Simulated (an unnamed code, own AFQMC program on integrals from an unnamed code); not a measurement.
# CH4GeN (doublet): AFQMC on the coupled-cluster ladder at distance Ge1–H5 along a hydrogen transfer = 1.907 Å, cc-pVDZ

Aim: compute CH4GeN (doublet) with auxiliary-field quantum Monte Carlo on the same integrals as coupled cluster, and set the energies side by side.

Method: cc-pVDZ, frozen cores; program: unnamed code, Gaussian basis, and an in-house AFQMC program on its integrals; all values are calculated.

The runs, in order: PBE (unrestricted); CCSD(T) on UHF; r2SCAN (unrestricted); PBE0 (unrestricted); B3LYP (unrestricted); wB97M-V (unrestricted); B2PLYP (unrestricted); CCSDT(Q) on UHF; CCSD(T) on UHF; CCSD(T) on UHF; PBE (unrestricted); r2SCAN (unrestricted); PBE0 (unrestricted); B3LYP (unrestricted); wB97M-V (unrestricted); B2PLYP (unrestricted); Phaseless AFQMC, CISD trial on UHF.

## 1. What is computed

The geometry derives from fragments relaxed apart (PBE0/def2-TZVP) and kept rigid, so it is no stationary point. A hydrogen atom is moved between rigid fragments. No spin-orbit coupling is included. The filled d shell of Ge may be among the frozen orbitals whatever the setting's name suggests; the logs give the count.

7 atoms, charge 0, spin multiplicity 2.

Atoms are counted from 1 here; the program's logs count them from 0.

Bond lengths: Ge1–H2 1.534 Å, Ge1–H3 1.534 Å, Ge1–H4 1.534 Å, Ge1–H5 1.907 Å, H5–C7 1.090 Å, N6–C7 1.160 Å. Angles: H2–Ge1–H3 109.5°, H2–Ge1–H4 109.5°, H2–Ge1–H5 109.5°, H3–Ge1–H4 109.5°, H3–Ge1–H5 109.5°, H4–Ge1–H5 109.5°, Ge1–H5–C7 180.0°, H5–C7–N6 180.0°.

As a file:

| atom | x (Å) | y (Å) | z (Å) |
| --- | --- | --- | --- |
| Ge1 | -0.9212 | 0.0000 | 0.0000 |
| H2 | -1.4327 | 1.4466 | 0.0000 |
| H3 | -1.4327 | -0.7233 | 1.2528 |
| H4 | -1.4327 | -0.7233 | -1.2528 |
| H5 | 0.9858 | 0.0000 | 0.0000 |
| N6 | 3.2359 | 0.0000 | 0.0000 |
| C7 | 2.0758 | 0.0000 | 0.0000 |

## 2. PBE (unrestricted)

The input, in.yaml:

```yaml
crystal:
  periodic: [false, false, false]
  atoms:
    - {symbol: Ge, position_ang: [-0.921214, 0.000000, 0.000000]}
    - {symbol: H, position_ang: [-1.432664, 1.446599, 0.000000]}
    - {symbol: H, position_ang: [-1.432664, -0.723300, 1.252792]}
    - {symbol: H, position_ang: [-1.432664, -0.723299, -1.252792]}
    - {symbol: H, position_ang: [0.985786, 0.000000, 0.000000]}
    - {symbol: N, position_ang: [3.235870, 0.000000, 0.000000]}
    - {symbol: C, position_ang: [2.075786, 0.000000, 0.000000]}
basis:
  gaussian: {orbitals: cc-pVDZ}
magnetization: {spin_polarized: true, initial_magnetization: 1}
hamiltonian: {xc: {name: PBE}}
output: {orbitals: {seedname: orbitals}}
```

The run is started by

```
dft run in.yaml --threads 1 --pin off --events-out ev --progress --plain --max-ram 8192MiB --backend cpu
```

The program printed:

```text
Functional definition: PBE
  name "PBE"
  cite "Perdew, Burke & Ernzerhof, Phys. Rev. Lett. 77, 3865 (1996) doi:10.1103/PhysRevLett.77.3865"
  parent pbe
  parameter kappa = 0.804
  parameter beta = 0.06672455060314922
  exchange = pbe_x(kappa = kappa, mu = beta*pi^2/3)
  correlation = pbe_c(beta = beta)
985 factors; their error is unknown
mean field evaluation 1: about -59090.8640 eV, gradient 2.7e1 eV
mean field evaluation 2: about -59060.6502 eV, gradient 7.3e1 eV
mean field evaluation 4: about -59094.3727 eV, gradient 5.0e0 eV
mean field evaluation 8: about -59094.5590 eV, gradient 1.4e-1 eV
mean field evaluation 16: about -59094.5431 eV, gradient 8.4e-5 eV
mean field -59094.54305244 eV, -2171.6844014573 hartree, gradient 8.4e-5 eV, S^2 0.751868; 0 other end points of the search recorded, 0 dependent functions left out
reference -59094.54308454 eV, -2171.6844026369 hartree; 25, 24 occupied and 50, 51 virtual orbitals, 985 factors
Total energy: -59094.54308454 eV, -2171.6844026369 hartree
```

Wall time 2 s (1 thread of AMD EPYC 7R13 (Zen 3), shared host); peak memory 1.7 GiB.

From the report: ⟨S²⟩ of the determinant 0.752 (pure doublet: 0.75).

## 3. CCSD(T) on UHF

Changes to in.yaml since step 2:

```diff
@@ -13,3 +13,2 @@
 magnetization: {spin_polarized: true, initial_magnetization: 1}
-hamiltonian: {xc: {name: PBE}}
-output: {orbitals: {seedname: orbitals}}
+correlation: {method: ccsd_t, electrons: outside_noble_gas, hamiltonian_folder: ham}
```

The run is started by

```
dft run in.yaml --threads 1 --pin off --events-out ev --progress --plain --max-ram 24576MiB --backend cuda --devices 0, --max-vram 18GiB
```

The program printed:

```text
Functional definition: HF
  name "HF"
  cite "Fock, Z. Phys. 61, 126 (1930) doi:10.1007/BF01340294"
  parent pbe
  exchange = exact_x
  correlation = 0
768 factors; integrals over basis functions are off by at most 1.3e-3 eV
mean field evaluation 1: about -59042.9844 eV, gradient 1.9e1 eV
mean field evaluation 2: about -59042.9886 eV, gradient 1.9e1 eV
mean field evaluation 4: about -59045.3712 eV, gradient 2.7e0 eV
mean field evaluation 8: about -59045.4598 eV, gradient 2.8e-1 eV
mean field evaluation 16: about -59042.9836 eV, gradient 1.9e1 eV
mean field evaluation 32: about -59045.4831 eV, gradient 1.6e-3 eV
mean field -59045.48314253 eV, -2169.8814830221 hartree, gradient 1.8e-6 eV, S^2 0.827719; 3 other end points of the search recorded, 0 dependent functions left out
16 core orbitals not correlated: weight in the atoms' cores, before any rotation towards them, 0.999 or more for the frozen orbitals, at most 0.000 for the correlated occupied ones
reference -59045.48314253 eV, -2169.8814830221 hartree; 9, 8 occupied and 50, 51 virtual orbitals, 768 factors
second order -10.29149569 eV of doubles, -0.00000000 eV of singles
cycle   1  -10.71058381 eV  change   -4.2e-1 eV  update   1.0e-1
cycle   2  -11.20185335 eV  change   -4.9e-1 eV  update   3.9e-2
cycle   3  -11.34318438 eV  change   -1.4e-1 eV  update   2.4e-2
cycle   4  -11.35680760 eV  change   -1.4e-2 eV  update   1.1e-2
cycle   5  -11.36112846 eV  change   -4.3e-3 eV  update   4.8e-3
cycle   6  -11.36053392 eV  change    5.9e-4 eV  update   1.7e-3
cycle   7  -11.36096331 eV  change   -4.3e-4 eV  update   5.0e-4
cycle   8  -11.36102462 eV  change   -6.1e-5 eV  update   1.8e-4
cycle   9  -11.36088659 eV  change    1.4e-4 eV  update   5.5e-5
cycle  10  -11.36088680 eV  change   -2.0e-7 eV  update   2.3e-5
cycle  11  -11.36088709 eV  change   -2.9e-7 eV  update   1.2e-5
perturbative correction -0.40967588 eV, -0.0150553110 hartree
Total energy: -59057.25370550 eV, -2170.3140432329 hartree
```

Run time: 6 s. Hardware: 1 × NVIDIA H100 80GB HBM3 with 1 thread of AMD EPYC 7R13 (Zen 3), shared host; peak host memory 1.7 GiB.

From the report: ⟨S²⟩ of the determinant 0.828 (pure doublet: 0.75); correlation -11.7706 eV; T1 0.027; largest double amplitude 0.06.

This run also writes the integrals to the folder ham.

## 4. r2SCAN (unrestricted)

Changes to in.yaml since step 3:

```diff
@@ -13,2 +13,2 @@
 magnetization: {spin_polarized: true, initial_magnetization: 1}
-correlation: {method: ccsd_t, electrons: outside_noble_gas, hamiltonian_folder: ham}
+hamiltonian: {xc: {name: r2SCAN}}
```

The run is started by

```
dft run in.yaml --threads 1 --pin off --events-out ev --progress --plain --max-ram 8192MiB --backend cpu
```

The program printed:

```text
Functional definition: r2SCAN
  name "r2SCAN"
  cite "Furness, Kaplan, Ning, Perdew & Sun, J. Phys. Chem. Lett. 11, 8208 (2020) doi:10.1021/acs.jpclett.0c02405"
  cite "Furness, Kaplan, Ning, Perdew & Sun, J. Phys. Chem. Lett. 11, 9248 (2020) doi:10.1021/acs.jpclett.0c03077"
  parent r2scan
  parameter k0 = 0.174
  parameter k1 = 0.065
  parameter a1 = 4.9479
  exchange = r2scan_x(k0 = k0, k1 = k1, a1 = a1)
  correlation = r2scan_c
985 factors; their error is unknown
mean field evaluation 1: about -59101.6560 eV, gradient 2.5e1 eV
mean field evaluation 2: about -59081.4662 eV, gradient 6.4e1 eV
mean field evaluation 4: about -59104.5550 eV, gradient 3.8e0 eV
mean field evaluation 8: about -59104.6272 eV, gradient 1.1e-1 eV
mean field evaluation 16: about -59104.6275 eV, gradient 2.2e-4 eV
mean field -59104.62746698 eV, -2172.0549968560 hartree, gradient 3.5e-5 eV, S^2 0.754689; 0 other end points of the search recorded, 0 dependent functions left out
reference -59104.62747697 eV, -2172.0549972234 hartree; 25, 24 occupied and 50, 51 virtual orbitals, 985 factors
Total energy: -59104.62747697 eV, -2172.0549972234 hartree
```

It took 4.2 s on 1 thread of AMD EPYC 7R13 (Zen 3), shared host; peak memory 1.7 GiB.

From the report: ⟨S²⟩ of the determinant 0.755 (pure doublet: 0.75).

## 5. PBE0 (unrestricted)

Changes to in.yaml since step 4:

```diff
@@ -13,2 +13,3 @@
 magnetization: {spin_polarized: true, initial_magnetization: 1}
-hamiltonian: {xc: {name: r2SCAN}}
+hamiltonian: {xc: {name: PBE0}}
+output: {orbitals: {seedname: orbitals}}
```

Launched as before.

The program printed:

```text
Functional definition: PBE0
  name "PBE0"
  cite "Adamo & Barone, J. Chem. Phys. 110, 6158 (1999) doi:10.1063/1.478522"
  cite "Perdew, Burke & Ernzerhof, Phys. Rev. Lett. 77, 3865 (1996) doi:10.1103/PhysRevLett.77.3865"
  parent pbe
  parameter a = 0.25
  parameter kappa = 0.804
  parameter beta = 0.06672455060314922
  exchange = (1 - a)*pbe_x(kappa = kappa, mu = beta*pi^2/3) + a*exact_x
  correlation = pbe_c(beta = beta)
768 factors; integrals over basis functions are off by at most 1.3e-3 eV
mean field evaluation 1: about -59093.5216 eV, gradient 2.3e1 eV
mean field evaluation 2: about -59087.3232 eV, gradient 4.3e1 eV
mean field evaluation 4: about -59096.0053 eV, gradient 1.4e0 eV
mean field evaluation 8: about -59096.1406 eV, gradient 5.7e-2 eV
mean field evaluation 16: about -59096.1407 eV, gradient 3.2e-4 eV
mean field -59096.14072054 eV, -2171.7431146768 hartree, gradient 4.0e-5 eV, S^2 0.753121; 0 other end points of the search recorded, 0 dependent functions left out
reference -59096.14074460 eV, -2171.7431155610 hartree; 25, 24 occupied and 50, 51 virtual orbitals, 768 factors
Total energy: -59096.14074460 eV, -2171.7431155610 hartree
```

It took 2.8 s on 1 thread of AMD EPYC 7R13 (Zen 3), shared host; peak memory 1.7 GiB.

From the report: ⟨S²⟩ of the determinant 0.753 (pure doublet: 0.75).

## 6. B3LYP (unrestricted)

Changes to in.yaml since step 5:

```diff
@@ -13,3 +13,2 @@
 magnetization: {spin_polarized: true, initial_magnetization: 1}
-hamiltonian: {xc: {name: PBE0}}
-output: {orbitals: {seedname: orbitals}}
+hamiltonian: {xc: {name: B3LYP}}
```

The command is unchanged.

The program printed:

```text
Functional definition: B3LYP
  name "B3LYP"
  cite "Stephens, Devlin, Chabalowski & Frisch, J. Phys. Chem. 98, 11623 (1994) doi:10.1021/j100096a001"
  cite "Becke, Phys. Rev. A 38, 3098 (1988) doi:10.1103/PhysRevA.38.3098"
  cite "Lee, Yang & Parr, Phys. Rev. B 37, 785 (1988) doi:10.1103/PhysRevB.37.785"
  cite "Vosko, Wilk & Nusair, Can. J. Phys. 58, 1200 (1980) doi:10.1139/p80-159"
  parameter a0 = 0.2
  parameter ax = 0.72
  parameter ac = 0.81
  exchange = (1 - a0 - ax)*slater_x + ax*b88_x + a0*exact_x
  correlation = (1 - ac)*vwn_rpa_c + ac*lyp_c
768 factors; integrals over basis functions are off by at most 1.3e-3 eV
mean field evaluation 1: about -59104.7138 eV, gradient 2.5e1 eV
mean field evaluation 2: about -59093.5595 eV, gradient 5.3e1 eV
mean field evaluation 4: about -59107.6835 eV, gradient 2.6e0 eV
mean field evaluation 8: about -59107.8178 eV, gradient 1.8e-1 eV
mean field evaluation 16: about -59107.8182 eV, gradient 2.1e-4 eV
mean field -59107.81823110 eV, -2172.1722552749 hartree, gradient 5.2e-5 eV, S^2 0.752132; 0 other end points of the search recorded, 0 dependent functions left out
reference -59107.81846263 eV, -2172.1722637831 hartree; 25, 24 occupied and 50, 51 virtual orbitals, 768 factors
Total energy: -59107.81846263 eV, -2172.1722637831 hartree
```

It took 2.8 s on 1 thread of AMD EPYC 7R13 (Zen 3), shared host; peak memory 1.7 GiB.

From the report: ⟨S²⟩ of the determinant 0.752 (pure doublet: 0.75).

## 7. wB97M-V (unrestricted)

Changes to in.yaml since step 6:

```diff
@@ -13,2 +13,3 @@
 magnetization: {spin_polarized: true, initial_magnetization: 1}
-hamiltonian: {xc: {name: B3LYP}}
+hamiltonian: {xc: {name: wB97M-V}}
+output: {orbitals: {seedname: orbitals}}
```

Same command.

The program printed:

```text
Functional definition: wB97M-V
  name "wB97M-V"
  cite "Mardirossian & Head-Gordon, J. Chem. Phys. 144, 214110 (2016) doi:10.1063/1.4952647"
  cite "Becke, J. Chem. Phys. 107, 8554 (1997) doi:10.1063/1.475007"
  cite "Vydrov & Van Voorhis, J. Chem. Phys. 133, 244103 (2010) doi:10.1063/1.3521275"
  # Of w^i u^j: cxij and so on, Table III.
  parameter omega = 0.3/bohr
  parameter cx = 0.15
  parameter cx01 = 1.007
  parameter cx10 = 0.259
  parameter css00 = 0.443
  parameter css04 = -1.437
  parameter css10 = -4.535
  parameter css20 = -3.390
  parameter css43 = 4.278
  parameter cos00 = 1.000
  parameter cos10 = 1.358
  parameter cos20 = 2.924
  parameter cos21 = -8.812
  parameter cos60 = -1.390
  parameter cos61 = 9.142
  parameter b = 6.0
  parameter c = 0.01
  gx(w, u) = 1 - cx + cx01*u + cx10*w
  gss(w, u) = css00 + css04*u^4 + css10*w + css20*w^2 + css43*w^4*u^3
  gos(w, u) = cos00 + cos10*w + (cos20 + cos21*u)*w^2 + (cos60 + cos61*u)*w^6
  exchange = spin_sum(e_x_unif_sr(omega)*gx(b97_w, b97_u_x)) + cx*exact_x_sr(omega) + exact_x_lr(omega)
  correlation = spin_sum(e_c_pw_mod_same_spin*gss(b97_w, b97_u_same))
      + integral(e_c_pw_mod_opposite_spin*gos(b97_w_opposite, b97_u_opposite)) + vv10(b, c)
768 factors; integrals over basis functions are off by at most 1.3e-3 eV
231 factors; integrals over basis functions are off by at most 7.7e-6 eV
mean field evaluation 1: about -59099.5259 eV, gradient 2.2e1 eV
mean field evaluation 2: about -59098.1159 eV, gradient 3.1e1 eV
mean field evaluation 4: about -59101.9407 eV, gradient 9.5e-1 eV
mean field evaluation 8: about -59102.0273 eV, gradient 5.2e-2 eV
mean field evaluation 16: about -59102.0274 eV, gradient 2.5e-4 eV
mean field -59102.02736907 eV, -2171.9594450202 hartree, gradient 8.8e-5 eV, S^2 0.752100; 0 other end points of the search recorded, 0 dependent functions left out
reference -59102.02740626 eV, -2171.9594463870 hartree; 25, 24 occupied and 50, 51 virtual orbitals, 768 factors
Total energy: -59102.02740626 eV, -2171.9594463870 hartree
```

Wall time 10 s (1 thread of AMD EPYC 7R13 (Zen 3), shared host); peak memory 1.7 GiB.

From the report: ⟨S²⟩ of the determinant 0.752 (pure doublet: 0.75).

## 8. B2PLYP (unrestricted)

Changes to in.yaml since step 7:

```diff
@@ -13,3 +13,3 @@
 magnetization: {spin_polarized: true, initial_magnetization: 1}
-hamiltonian: {xc: {name: wB97M-V}}
-output: {orbitals: {seedname: orbitals}}
+hamiltonian: {xc: {name: B2PLYP}}
+correlation: {electrons: outside_noble_gas}
```

The command is unchanged.

The program printed:

```text
Functional definition: B2PLYP
  name "B2PLYP"
  cite "Grimme, J. Chem. Phys. 124, 034108 (2006) doi:10.1063/1.2148954"
  cite "Becke, Phys. Rev. A 38, 3098 (1988) doi:10.1103/PhysRevA.38.3098"
  cite "Lee, Yang & Parr, Phys. Rev. B 37, 785 (1988) doi:10.1103/PhysRevB.37.785"
  parameter a = 0.53
  parameter c = 0.27
  exchange = (1 - a)*b88_x + a*exact_x
  correlation = (1 - c)*lyp_c + c*(mp2_os + mp2_ss)
768 factors; integrals over basis functions are off by at most 1.3e-3 eV
mean field evaluation 1: about -59086.5674 eV, gradient 2.1e1 eV
mean field evaluation 2: about -59086.6702 eV, gradient 2.1e1 eV
mean field evaluation 4: about -59088.7497 eV, gradient 3.8e0 eV
mean field evaluation 8: about -59088.8345 eV, gradient 1.4e-1 eV
mean field evaluation 16: about -59088.8358 eV, gradient 1.1e-3 eV
mean field -59088.83577816 eV, -2171.4746629959 hartree, gradient 3.1e-6 eV, S^2 0.755872; 0 other end points of the search recorded, 0 dependent functions left out
16 core orbitals not correlated: weight in the atoms' cores, before any rotation towards them, 0.999 or more for the frozen orbitals, at most 0.000 for the correlated occupied ones
reference -59088.83592595 eV, -2171.4746684270 hartree; 9, 8 occupied and 50, 51 virtual orbitals, 768 factors
second order -13.25885652 eV of doubles, -0.00000000 eV of singles
Total energy: -59092.41581721 eV, -2171.6062270043 hartree
```

Run time: 3.6 s. Hardware: 1 thread of AMD EPYC 7R13 (Zen 3), shared host; peak memory 1.7 GiB.

From the report: ⟨S²⟩ of the determinant 0.756 (pure doublet: 0.75).

## 9. CCSDT(Q) on UHF

Changes to in.yaml since step 8:

```diff
@@ -13,3 +13,2 @@
 magnetization: {spin_polarized: true, initial_magnetization: 1}
-hamiltonian: {xc: {name: B2PLYP}}
-correlation: {electrons: outside_noble_gas}
+correlation: {method: ccsdt_q, electrons: outside_noble_gas}
```

The run is started by

```
dft run in.yaml --threads 1 --pin off --events-out ev --progress --plain --max-ram 24576MiB --backend cuda --devices 0, --max-vram 18GiB
```

The program printed:

```text
Functional definition: HF
  name "HF"
  cite "Fock, Z. Phys. 61, 126 (1930) doi:10.1007/BF01340294"
  parent pbe
  exchange = exact_x
  correlation = 0
1427 factors; integrals over basis functions are off by at most 2.2e-7 eV
mean field evaluation 1: about -59042.9850 eV, gradient 1.9e1 eV
mean field evaluation 2: about -59042.9889 eV, gradient 1.9e1 eV
mean field evaluation 4: about -59045.3714 eV, gradient 2.7e0 eV
mean field evaluation 8: about -59045.4599 eV, gradient 2.8e-1 eV
mean field evaluation 16: about -59042.9843 eV, gradient 1.9e1 eV
mean field evaluation 32: about -59045.4833 eV, gradient 1.0e-3 eV
mean field -59045.48327570 eV, -2169.8814879159 hartree, gradient 1.7e-6 eV, S^2 0.827719; 3 other end points of the search recorded, 0 dependent functions left out
16 core orbitals not correlated: weight in the atoms' cores, before any rotation towards them, 0.999 or more for the frozen orbitals, at most 0.000 for the correlated occupied ones
reference -59045.48327570 eV, -2169.8814879159 hartree; 9, 8 occupied and 50, 51 virtual orbitals, 1427 factors
second order -10.29153268 eV of doubles, -0.00000000 eV of singles
cycle   1  -10.71058727 eV  change   -4.2e-1 eV  update   1.2e-1
cycle   2  -11.41567259 eV  change   -7.1e-1 eV  update   5.4e-2
cycle   3  -11.80376066 eV  change   -3.9e-1 eV  update   3.2e-2
cycle   4  -11.79447004 eV  change    9.3e-3 eV  update   1.4e-2
cycle   5  -11.79167324 eV  change    2.8e-3 eV  update   9.2e-3
cycle   6  -11.79888893 eV  change   -7.2e-3 eV  update   2.8e-3
cycle   7  -11.79889942 eV  change   -1.0e-5 eV  update   1.4e-3
cycle   8  -11.79799522 eV  change    9.0e-4 eV  update   6.2e-4
cycle   9  -11.79820539 eV  change   -2.1e-4 eV  update   3.5e-4
cycle  10  -11.79838249 eV  change   -1.8e-4 eV  update   2.0e-4
cycle  11  -11.79809475 eV  change    2.9e-4 eV  update   1.2e-4
cycle  12  -11.79816828 eV  change   -7.4e-5 eV  update   6.4e-5
cycle  13  -11.79822445 eV  change   -5.6e-5 eV  update   3.0e-5
cycle  14  -11.79825631 eV  change   -3.2e-5 eV  update   1.6e-5
cycle  15  -11.79827497 eV  change   -1.9e-5 eV  update   7.0e-6
cycle  16  -11.79828551 eV  change   -1.1e-5 eV  update   3.7e-6
cycle  17  -11.79828829 eV  change   -2.8e-6 eV  update   1.9e-6
cycle  18  -11.79828994 eV  change   -1.7e-6 eV  update   1.1e-6
cycle  19  -11.79829136 eV  change   -1.4e-6 eV  update   5.4e-7
perturbative correction -0.04383823 eV, -0.0016110254 hartree
Total energy: -59057.32540530 eV, -2170.3166781517 hartree
```

Wall time 23 s (1 × NVIDIA H100 80GB HBM3 with 1 thread of AMD EPYC 7R13 (Zen 3), shared host); peak host memory 1.7 GiB.

From the report: ⟨S²⟩ of the determinant 0.828 (pure doublet: 0.75); correlation -11.8421 eV; T1 0.027; largest double amplitude 0.07.

## 10. CCSD(T) on UHF

Changes to in.yaml since step 9:

```diff
@@ -11,4 +11,4 @@
 basis:
-  gaussian: {orbitals: cc-pVDZ}
+  gaussian: {orbitals: def2-TZVPP}
 magnetization: {spin_polarized: true, initial_magnetization: 1}
-correlation: {method: ccsdt_q, electrons: outside_noble_gas}
+correlation: {method: ccsd_t, electrons: outside_noble_gas}
```

Same command.

The program printed:

```text
Functional definition: HF
  name "HF"
  cite "Fock, Z. Phys. 61, 126 (1930) doi:10.1007/BF01340294"
  parent pbe
  exchange = exact_x
  correlation = 0
1011 factors; integrals over basis functions are off by at most 1.3e-3 eV
mean field evaluation 1: about -59044.3873 eV, gradient 2.1e1 eV
mean field evaluation 2: about -59044.3964 eV, gradient 2.2e1 eV
mean field evaluation 4: about -59047.0642 eV, gradient 3.1e0 eV
mean field evaluation 8: about -59047.1653 eV, gradient 3.2e-1 eV
mean field evaluation 16: about -59047.1903 eV, gradient 1.2e-2 eV
mean field evaluation 32: about -59047.1866 eV, gradient 1.4e-1 eV
mean field -59047.19028070 eV, -2169.9442191926 hartree, gradient 1.3e-6 eV, S^2 0.831731; 3 other end points of the search recorded, 0 dependent functions left out
16 core orbitals not correlated: weight in the atoms' cores, before any rotation towards them, 1.000 or more for the frozen orbitals, at most 0.000 for the correlated occupied ones
reference -59047.19028070 eV, -2169.9442191926 hartree; 9, 8 occupied and 141, 142 virtual orbitals, 1011 factors
second order -12.55087346 eV of doubles, -0.00000000 eV of singles
cycle   1  -12.78290584 eV  change   -2.3e-1 eV  update   1.1e-1
cycle   2  -13.31017534 eV  change   -5.3e-1 eV  update   4.0e-2
cycle   3  -13.45944098 eV  change   -1.5e-1 eV  update   2.5e-2
cycle   4  -13.46957497 eV  change   -1.0e-2 eV  update   1.1e-2
cycle   5  -13.47516269 eV  change   -5.6e-3 eV  update   5.3e-3
cycle   6  -13.47519619 eV  change   -3.3e-5 eV  update   1.9e-3
cycle   7  -13.47557189 eV  change   -3.8e-4 eV  update   5.6e-4
cycle   8  -13.47572270 eV  change   -1.5e-4 eV  update   2.0e-4
cycle   9  -13.47562703 eV  change    9.6e-5 eV  update   6.1e-5
cycle  10  -13.47559473 eV  change    3.2e-5 eV  update   2.6e-5
cycle  11  -13.47559974 eV  change   -5.0e-6 eV  update   1.2e-5
perturbative correction -0.61269404 eV, -0.0225160905 hartree
Total energy: -59061.27857447 eV, -2170.4619544394 hartree
```

Wall time 7.5 s (1 × NVIDIA H100 80GB HBM3 with 1 thread of AMD EPYC 7R13 (Zen 3), shared host); peak host memory 1.7 GiB.

From the report: ⟨S²⟩ of the determinant 0.832 (pure doublet: 0.75); correlation -14.0883 eV; T1 0.027; largest double amplitude 0.04.

(Part 1 of 2 ends here.)
